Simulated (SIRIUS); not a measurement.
## ScIr: single point with PBE

ScIr:

```
Ir Sc
1.0
     3.20600    0.00000    0.00000
     0.00000    3.20600    0.00000
     0.00000    0.00000    3.20600
Ir Sc
1 1
Cartesian
  0.0164 0.0507 -0.0294
  1.6069 1.5984 1.6576
```

The cell isn't the ideal one: atoms moved at random, drawn with an rms of 0.05 Å.

* Program: SIRIUS 7.10.0
* Task: single point
* Functional: PBE
* Potentials or basis: PseudoDojo 0.4.1 PBE standard (scalar relativistic)
* Cutoff: 1078 eV
* Density cutoff: 4311 eV
* k mesh: 8 × 8 × 8
* Occupations: fermi-dirac, width 0.05 eV
* Spin: no spin polarisation

```json
{
 "Pressure": "4.1 GPa",
 "Largest force": "0.633 eV/Å",
 "Band gap on the k mesh": "none (metal or under the smearing width)"
}
```

Forces in eV/Å, atoms in the order of the input:
```
Ir  -0.079 -0.348  0.523
Sc   0.079  0.348 -0.523
```

Stress tensor (GPa, compression positive):
```
 4.37  0.05 -0.08
 0.05  4.14 -0.34
-0.08 -0.34  3.84
```

It took 5.9 min on 1 thread of Arm Neoverse V1 (shared host), peak memory 1.7 GiB.

Spin-orbit coupling is left out, which matters for the levels of Ir.
